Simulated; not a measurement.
# SiGeC (triplet): one geometry, many settings

What do other methods and options give for SiGeC (triplet) at this geometry, and how long do they take?

Computed with an electronic-structure code, Gaussian basis. Level: the settings change from run to run.

26 further runs of the same task are left out: 1 for a known fault of the program, 11 that didn't finish, 14 set aside as unsound or not needed.

## (1) The geometry

The geometry is a PBE0/def2-TZVP stationary point (not a proven minimum). No spin-orbit coupling is included. The filled d shell of Ge may be among the frozen orbitals whatever the setting's name suggests; the logs give the count.

3 atoms, charge 0, spin multiplicity 3.

Atoms are counted from 1 here; the program's logs count them from 0.

Bond lengths: Ge1–C2 1.868 Å, C2–Si3 1.752 Å. Angles: Ge1–C2–Si3 180.0°.

## (2) NEVPT4(SD)(12,7)/STO-3G

Input file in.yaml:

```yaml
crystal:
  periodic: [false, false, false]
  atoms:
    - {symbol: Ge, position_ang: [0.000000, 0.000000, 1.829607]}
    - {symbol: C, position_ang: [0.000000, 0.000000, -0.038606]}
    - {symbol: Si, position_ang: [0.000000, 0.000000, -1.791001]}
basis:
  gaussian: {orbitals: STO-3G}
magnetization: {spin_polarized: false, initial_magnetization: 2}
correlation: {method: fic_nevpt4_sd, electrons: valence, active_space: {window: {electrons: 12, orbitals: 7}}}
```

Started as:

```bash
> dft run in.yaml --threads 1 --pin off --events-out ev --progress --plain --max-ram 2393MiB
```

The program printed:

```text
Functional definition: HF
  name "HF"
  cite "Fock, Z. Phys. 61, 126 (1930) doi:10.1007/BF01340294"
  parent pbe
  exchange = exact_x
  correlation = 0
334 factors; integrals over basis functions are off by at most 2.2e-5 eV
mean field evaluation 1: about -64612.9649 eV, gradient 9.3e0 eV
mean field evaluation 2: about -64612.9864 eV, gradient 9.2e0 eV
mean field evaluation 4: about -64613.6826 eV, gradient 2.8e0 eV
mean field evaluation 8: about -64613.8206 eV, gradient 1.0e-1 eV
mean field evaluation 16: about -64613.8205 eV, gradient 1.5e-3 eV
mean field evaluation 32: about -64613.8040 eV, gradient 1.5e-3 eV
mean field evaluation 64: about -64613.1141 eV, gradient 7.2e0 eV
mean field evaluation 96: about -64613.8205 eV, gradient 2.8e-6 eV
mean field evaluation 128: about -64613.9645 eV, gradient 3.1e0 eV
mean field evaluation 160: about -64613.7835 eV, gradient 5.9e-1 eV
mean field -64614.10584389 eV, -2374.5245927490 hartree, gradient 2.6e-6 eV, S^2 2.000000; 13 other end points of the search recorded, 0 dependent functions left out
reference -64614.10584389 eV, -2374.5245927490 hartree; 27, 25 occupied and 5, 7 virtual orbitals, 334 factors
state -64614.11046364 eV, -2374.5247625215 hartree
state -64614.11046364 eV, -2374.5247625215 hartree; corrected -64617.69031825 eV, -2374.6563197523 hartree
Total energy: -64617.69031825 eV, -2374.6563197523 hartree
```

It took 3.3 s on 1 thread of Arm Neoverse V2, shared host.

From the report: 21 determinants; active occupations 2.00, 2.00, 2.00, 2.00, 2.00, 1.00, 1.00.

## (3) CASCI(2,5)/STO-3G

Edit in.yaml of step 2 so:

```diff
@@ -9,2 +9,3 @@
 magnetization: {spin_polarized: false, initial_magnetization: 2}
-correlation: {method: fic_nevpt4_sd, electrons: valence, active_space: {window: {electrons: 12, orbitals: 7}}}
+correlation: {active_space: {window: {electrons: 2, orbitals: 5}, fixed_orbitals: true}}
+output: {forces: true}
```

The command is unchanged.

The program printed, cut to the lines that bear on the results:

```text
Functional definition: HF
  name "HF"
  cite "Fock, Z. Phys. 61, 126 (1930) doi:10.1007/BF01340294"
  parent pbe
[...]
334 factors; integrals over basis functions are off by at most 2.2e-5 eV
[...]
mean field -64614.10584389 eV, -2374.5245927490 hartree, gradient 2.6e-6 eV, S^2 2.000000; 13 other end points of the search recorded, 0 dependent functions left out
reference -64614.10584389 eV, -2374.5245927490 hartree; 27, 25 occupied and 5, 7 virtual orbitals, 334 factors
state -64614.10588754 eV, -2374.5245943532 hartree
[...]
Total energy: -64614.10588754 eV, -2374.5245943532 hartree
Atom 0 at     0.000000     0.000000     1.829607 Å, force     0.000000     0.000000    -4.013004 eV/Å
Atom 1 at     0.000000     0.000000    -0.038606 Å, force     0.000000    -0.000000     1.558708 eV/Å
Atom 2 at     0.000000     0.000000    -1.791001 Å, force    -0.000000    -0.000000     2.454295 eV/Å
Dipole moment:    -0.000000    -0.000000    -0.239330 e Å
```

Run time: 2 s. Hardware: 1 thread of Arm Neoverse V2, shared host.

From the report: 13 determinants; active occupations 1.00, 1.00, 0.00, 0.00, 0.00.

## (4) CCSD on ROHF/6-31G

Input file in.yaml:

```yaml
crystal:
  periodic: [false, false, false]
  atoms:
    - {symbol: Ge, position_ang: [0.000000, 0.000000, 1.829607]}
    - {symbol: C, position_ang: [0.000000, 0.000000, -0.038606]}
    - {symbol: Si, position_ang: [0.000000, 0.000000, -1.791001]}
basis:
  gaussian: {orbitals: 6-31G}
magnetization: {spin_polarized: false, initial_magnetization: 2}
correlation: {method: ccsd, electrons: outside_noble_gas}
scf: {lower_state_search: off}
```

The command is unchanged.

The program printed, cut to the lines that bear on the results:

```text
Functional definition: HF
  name "HF"
  cite "Fock, Z. Phys. 61, 126 (1930) doi:10.1007/BF01340294"
  parent pbe
[...]
519 factors; integrals over basis functions are off by at most 2.7e-4 eV
[...]
mean field -65351.77492975 eV, -2401.6334316443 hartree, gradient 2.8e-6 eV, S^2 2.000000; 0 other end points of the search recorded, 0 dependent functions left out
20 core orbitals not correlated: weight in the atoms' cores, before any rotation towards them, 0.997 or more for the frozen orbitals, at most 0.001 for the correlated occupied ones
reference -65351.77492975 eV, -2401.6334316443 hartree; 7, 5 occupied and 24, 26 virtual orbitals, 519 factors
second order -3.97161806 eV of doubles, -0.02101590 eV of singles
cycle   1  -4.31287489 eV  change   -3.2e-1 eV  update   9.7e-2
[...]
cycle  15  -4.67941687 eV  change   -6.8e-6 eV  update   7.9e-6
Total energy: -65356.45434662 eV, -2401.8053970423 hartree
Checks for a lower state left out: stability, starts, cluster_reference, orbital_swaps, neighbouring_geometries, increment
```

It took 1.2 s on 1 thread of Arm Neoverse V2, shared host.

From the report: correlation -4.6794 eV; T1 0.029; largest double amplitude 0.10.

## (5) HF/STO-3G

Edit in.yaml of step 4 so:

```diff
@@ -7,5 +7,5 @@
 basis:
-  gaussian: {orbitals: 6-31G}
+  gaussian: {orbitals: STO-3G}
 magnetization: {spin_polarized: false, initial_magnetization: 2}
-correlation: {method: ccsd, electrons: outside_noble_gas}
-scf: {lower_state_search: off}
+hamiltonian: {xc: hf}
+output: {orbitals: {seedname: orbitals}}
```

The command is unchanged.

The program printed:

```text
Functional definition: HF
  name "HF"
  cite "Fock, Z. Phys. 61, 126 (1930) doi:10.1007/BF01340294"
  parent pbe
  exchange = exact_x
  correlation = 0
334 factors; integrals over basis functions are off by at most 2.2e-5 eV
mean field evaluation 1: about -64612.9649 eV, gradient 9.3e0 eV
mean field evaluation 2: about -64612.9864 eV, gradient 9.2e0 eV
mean field evaluation 4: about -64613.6826 eV, gradient 2.8e0 eV
mean field evaluation 8: about -64613.8206 eV, gradient 1.0e-1 eV
mean field evaluation 16: about -64613.8205 eV, gradient 1.5e-3 eV
mean field evaluation 32: about -64613.8205 eV, gradient 5.9e-2 eV
mean field evaluation 64: about -64614.0865 eV, gradient 7.0e-1 eV
mean field evaluation 96: about -64611.7781 eV, gradient 6.5e-1 eV
mean field evaluation 128: about -64613.8205 eV, gradient 1.3e-5 eV
mean field -64614.10584389 eV, -2374.5245927490 hartree, gradient 3.9e-5 eV, S^2 2.000000; 6 other end points of the search recorded, 0 dependent functions left out
reference -64614.10584389 eV, -2374.5245927490 hartree; 27, 25 occupied and 5, 7 virtual orbitals, 334 factors
Total energy: -64614.10584389 eV, -2374.5245927490 hartree
```

Wall time 0.87 s (1 thread of Arm Neoverse V2, shared host).

## (6) BCCD/cc-pVDZ

Input file in.yaml:

```yaml
crystal:
  periodic: [false, false, false]
  atoms:
    - {symbol: Ge, position_ang: [0.000000, 0.000000, 1.829607]}
    - {symbol: C, position_ang: [0.000000, 0.000000, -0.038606]}
    - {symbol: Si, position_ang: [0.000000, 0.000000, -1.791001]}
basis:
  gaussian: {orbitals: cc-pVDZ}
magnetization: {spin_polarized: true, initial_magnetization: 2}
hamiltonian: {xc: {name: PBE}}
correlation: {method: bccd, electrons: outside_noble_gas, diis_vectors: 12}
output: {forces: true}
```

Same command.

The program printed, cut to the lines that bear on the results:

```text
Functional definition: PBE
  name "PBE"
  cite "Perdew, Burke & Ernzerhof, Phys. Rev. Lett. 77, 3865 (1996) doi:10.1103/PhysRevLett.77.3865"
  parent pbe
[...]
647 factors; integrals over basis functions are off by at most 8.8e-4 eV
[...]
mean field -65413.31023508 eV, -2403.8948124049 hartree, gradient 2.2e-6 eV, S^2 2.005875; 13 other end points of the search recorded, 0 dependent functions left out
20 core orbitals not correlated: weight in the atoms' cores, before any rotation towards them, 0.998 or more for the frozen orbitals, at most 0.001 for the correlated occupied ones
reference -65360.54550054 eV, -2401.9557441760 hartree; 7, 5 occupied and 32, 34 virtual orbitals, 647 factors
second order -7.05610606 eV of doubles, -0.40519865 eV of singles
cycle   1  -7.56548802 eV  change   -1.1e-1 eV  update   9.7e-2
[...]
cycle  21  -7.94542469 eV  change    6.2e-8 eV  update   1.1e-7
[...]
Total energy: -65368.49092524 eV, -2402.2477331479 hartree
Atom 0 at     0.000000     0.000000     1.829607 Å, force     0.000000    -0.000000     0.711756 eV/Å
Atom 1 at     0.000000     0.000000    -0.038606 Å, force    -0.000000     0.000000    -0.173250 eV/Å
Atom 2 at     0.000000     0.000000    -1.791001 Å, force     0.000000    -0.000000    -0.538506 eV/Å
Dipole moment:     0.000000     0.000000    -0.009107 e Å
```

It took 23 s on 1 thread of Arm Neoverse V2, shared host.

From the report: ⟨S²⟩ of the determinant 2.006 (pure triplet: 2.00); correlation -7.9454 eV; largest double amplitude 0.08.

## (7) NEVPT2(6,5)/cc-pVDZ

Input file in.yaml:

```yaml
crystal:
  periodic: [false, false, false]
  atoms:
    - {symbol: Ge, position_ang: [0.000000, 0.000000, 1.829607]}
    - {symbol: C, position_ang: [0.000000, 0.000000, -0.038606]}
    - {symbol: Si, position_ang: [0.000000, 0.000000, -1.791001]}
basis:
  gaussian: {orbitals: cc-pVDZ}
magnetization: {spin_polarized: false, initial_magnetization: 2}
correlation: {method: sc_nevpt2, electrons: outside_noble_gas, active_space: {window: {electrons: 6, orbitals: 5}}}
```

Launched as before.

The program printed, cut to the lines that bear on the results:

```text
Functional definition: HF
  name "HF"
  cite "Fock, Z. Phys. 61, 126 (1930) doi:10.1007/BF01340294"
  parent pbe
[...]
647 factors; integrals over basis functions are off by at most 8.8e-4 eV
[...]
mean field -65361.37979584 eV, -2401.9864039626 hartree, gradient 1.9e-6 eV, S^2 2.000000; 13 other end points of the search recorded, 0 dependent functions left out
reference -65361.37979584 eV, -2401.9864039626 hartree; 27, 25 occupied and 32, 34 virtual orbitals, 647 factors
state -65361.92524723 eV, -2402.0064489316 hartree
state -65361.92524723 eV, -2402.0064489316 hartree; corrected -65367.75038588 eV, -2402.2205188286 hartree
state -65361.82169146 eV, -2402.0026433270 hartree
state -65361.82169146 eV, -2402.0026433270 hartree; corrected -65367.87007771 eV, -2402.2249174223 hartree
state -65361.82169146 eV, -2402.0026433270 hartree; corrected -65367.87007771 eV, -2402.2249174223 hartree
state -65361.69421724 eV, -2401.9979587359 hartree
state -65361.69421724 eV, -2401.9979587359 hartree; corrected -65367.93461330 eV, -2402.2272890613 hartree
state -65361.69421724 eV, -2401.9979587359 hartree; corrected -65367.93461330 eV, -2402.2272890613 hartree
the orbitals are reached from a further start. From the first start the search ends at -65361.82168713 eV, -2402.0026431682 hartree
WARN: the results are in doubt because another end's mean lies 0.231 eV lower, and its corrected mean 0.184 eV higher
Total energy: -65367.93461330 eV, -2402.2272890613 hartree
In doubt: another end's mean lies 0.231 eV lower, and its corrected mean 0.184 eV higher
```

Wall time 18 s (1 thread of Arm Neoverse V2, shared host).

From the report: 28 determinants; active occupations 1.99, 1.49, 1.49, 0.52, 0.52. The program marks this result as in doubt; its last lines say why.

## (8) CCSD(T) on ROHF/cc-pVDZ

Edit in.yaml of step 7 so:

```diff
@@ -9,2 +9,2 @@
 magnetization: {spin_polarized: false, initial_magnetization: 2}
-correlation: {method: sc_nevpt2, electrons: outside_noble_gas, active_space: {window: {electrons: 6, orbitals: 5}}}
+correlation: {method: ccsd_t, electrons: valence}
```

The command is unchanged.

The program printed, cut to the lines that bear on the results:

```text
Functional definition: HF
  name "HF"
  cite "Fock, Z. Phys. 61, 126 (1930) doi:10.1007/BF01340294"
  parent pbe
[...]
647 factors; integrals over basis functions are off by at most 8.8e-4 eV
[...]
mean field -65361.37979584 eV, -2401.9864039626 hartree, gradient 1.9e-6 eV, S^2 2.000000; 16 other end points of the search recorded, 0 dependent functions left out
[...]
determinant -65361.37979584 eV, -2401.9864039626 hartree, with singles and doubles -65369.33780288 eV, -2402.2788553272 hartree
determinant -65361.11173719 eV, -2401.9765529890 hartree, with singles and doubles -65369.18284212 eV, -2402.2731606244 hartree
determinant -65359.67750890 eV, -2401.9238460714 hartree, with singles and doubles -65368.66470523 eV, -2402.2541194449 hartree
determinant -65359.66461608 eV, -2401.9233722691 hartree, with singles and doubles -65368.63377518 eV, -2402.2529827866 hartree
determinant -65358.69148140 eV, -2401.8876102291 hartree, with singles and doubles -65366.93068726 eV, -2402.1903954600 hartree
determinant -65358.18327265 eV, -2401.8689339022 hartree, with singles and doubles -65366.65754476 eV, -2402.1803576580 hartree
determinant -65361.37979584 eV, -2401.9864039626 hartree, with singles and doubles -65369.33749624 eV, -2402.2788440583 hartree
determinant -65361.11173719 eV, -2401.9765529890 hartree, with singles and doubles -65369.18567957 eV, -2402.2732648986 hartree
[...]
15 core orbitals not correlated: weight in the atoms' cores, before any rotation towards them, 1.000 or more for the frozen orbitals, at most 0.000 for the correlated occupied ones
reference -65361.37979584 eV, -2401.9864039626 hartree; 12, 10 occupied and 32, 34 virtual orbitals, 647 factors
second order -6.92965992 eV of doubles, -0.09010163 eV of singles
cycle   1  -7.95770135 eV  change   -9.5e-7 eV  update   3.5e-6
perturbative correction -0.41884181 eV, -0.0153921527 hartree
Total energy: -65369.75633900 eV, -2402.2942362460 hartree
```

Run time: 35 s. Hardware: 1 thread of Arm Neoverse V2, shared host.

From the report: correlation -8.3765 eV; T1 0.021; largest double amplitude 0.08.

## (9) CCSD on UHF/cc-pVDZ

Edit in.yaml of step 8 so:

```diff
@@ -8,3 +8,4 @@
   gaussian: {orbitals: cc-pVDZ}
-magnetization: {spin_polarized: false, initial_magnetization: 2}
-correlation: {method: ccsd_t, electrons: valence}
+magnetization: {spin_polarized: true, initial_magnetization: 2}
+correlation: {method: ccsd, electrons: valence}
+scf: {omitted_lower_state_checks: [cluster_reference]}
```

Launched as before.

The program printed, cut to the lines that bear on the results:

```text
Functional definition: HF
  name "HF"
  cite "Fock, Z. Phys. 61, 126 (1930) doi:10.1007/BF01340294"
  parent pbe
[...]
647 factors; integrals over basis functions are off by at most 8.8e-4 eV
[...]
mean field -65361.53292716 eV, -2401.9920314348 hartree, gradient 3.0e-6 eV, S^2 2.020482; 18 other end points of the search recorded, 0 dependent functions left out
15 core orbitals not correlated: weight in the atoms' cores, before any rotation towards them, 1.000 or more for the frozen orbitals, at most 0.000 for the correlated occupied ones
reference -65361.53292716 eV, -2401.9920314348 hartree; 12, 10 occupied and 32, 34 virtual orbitals, 647 factors
second order -6.84264560 eV of doubles, -0.00000000 eV of singles
cycle   1  -7.35724273 eV  change   -5.1e-1 eV  update   1.0e-1
[...]
cycle  12  -7.80893352 eV  change    1.4e-5 eV  update   1.7e-5
Total energy: -65369.34186068 eV, -2402.2790044485 hartree
Checks for a lower state left out: cluster_reference
```

Run time: 13 s. Hardware: 1 thread of Arm Neoverse V2, shared host.

From the report: ⟨S²⟩ of the determinant 2.020 (pure triplet: 2.00); correlation -7.8089 eV; T1 0.020; largest double amplitude 0.08.

## (10) NEVPT2(4,5)/cc-pVDZ

Input file in.yaml:

```yaml
crystal:
  periodic: [false, false, false]
  atoms:
    - {symbol: Ge, position_ang: [0.000000, 0.000000, 1.829607]}
    - {symbol: C, position_ang: [0.000000, 0.000000, -0.038606]}
    - {symbol: Si, position_ang: [0.000000, 0.000000, -1.791001]}
basis:
  gaussian: {orbitals: cc-pVDZ}
magnetization: {spin_polarized: false, initial_magnetization: 2}
correlation: {method: sc_nevpt2, electrons: outside_noble_gas, active_space: {window: {electrons: 4, orbitals: 5}}}
```

Same command.

The program printed, cut to the lines that bear on the results:

```text
Functional definition: HF
  name "HF"
  cite "Fock, Z. Phys. 61, 126 (1930) doi:10.1007/BF01340294"
  parent pbe
[...]
647 factors; integrals over basis functions are off by at most 8.8e-4 eV
[...]
mean field -65361.37979584 eV, -2401.9864039626 hartree, gradient 1.9e-6 eV, S^2 2.000000; 13 other end points of the search recorded, 0 dependent functions left out
reference -65361.37979584 eV, -2401.9864039626 hartree; 27, 25 occupied and 32, 34 virtual orbitals, 647 factors
state -65362.14422294 eV, -2402.0144961406 hartree
state -65362.14422294 eV, -2402.0144961406 hartree; corrected -65367.89282742 eV, -2402.2257534584 hartree
state -65361.96204421 eV, -2402.0078011954 hartree
state -65361.96204421 eV, -2402.0078011954 hartree; corrected -65367.84407765 eV, -2402.2239619374 hartree
state -65362.14422294 eV, -2402.0144961406 hartree; corrected -65367.89282742 eV, -2402.2257534584 hartree
Total energy: -65367.89282742 eV, -2402.2257534584 hartree
```

Run time: 18 s. Hardware: 1 thread of Arm Neoverse V2, shared host.

From the report: 100 determinants; active occupations 1.94, 1.00, 0.98, 0.06, 0.02.

## (11) All runs side by side

 † marks a result that the program doubts.

```csv
level,correlated,functions,energy (eV),time
"NEVPT4(SD)(12,7)/STO-3G",valence,32,-64617.6903,3.3 s
"CASCI(2,5)/STO-3G",,32,-64614.1059,2 s
CCSD on ROHF/6-31G,outside noble gas,51,-65356.4543,1.2 s
HF/STO-3G,,32,-64614.1058,0.87 s
BCCD/cc-pVDZ (on PBE orbitals),outside noble gas,59,-65368.4909,23 s
"NEVPT2(6,5)/cc-pVDZ †",outside noble gas,59,-65367.9346,18 s
CCSD(T) on ROHF/cc-pVDZ,valence,59,-65369.7563,35 s
CCSD on UHF/cc-pVDZ,valence,59,-65369.3419,13 s
"NEVPT2(4,5)/cc-pVDZ",outside noble gas,59,-65367.8928,18 s
```

## (12) Outcome

| quantity | value |
| --- | --- |
| runs | 9 |
| quickest | HF/STO-3G, 0.87 s |
| slowest | CCSD(T) on ROHF/cc-pVDZ, 35 s |

What this shows: Total energies in different bases, with other cores or another treatment of relativity can't be set against each other. CCSD(T) on ROHF/cc-pVDZ took 40 times as long as HF/STO-3G; the jobs differ in more than the method.
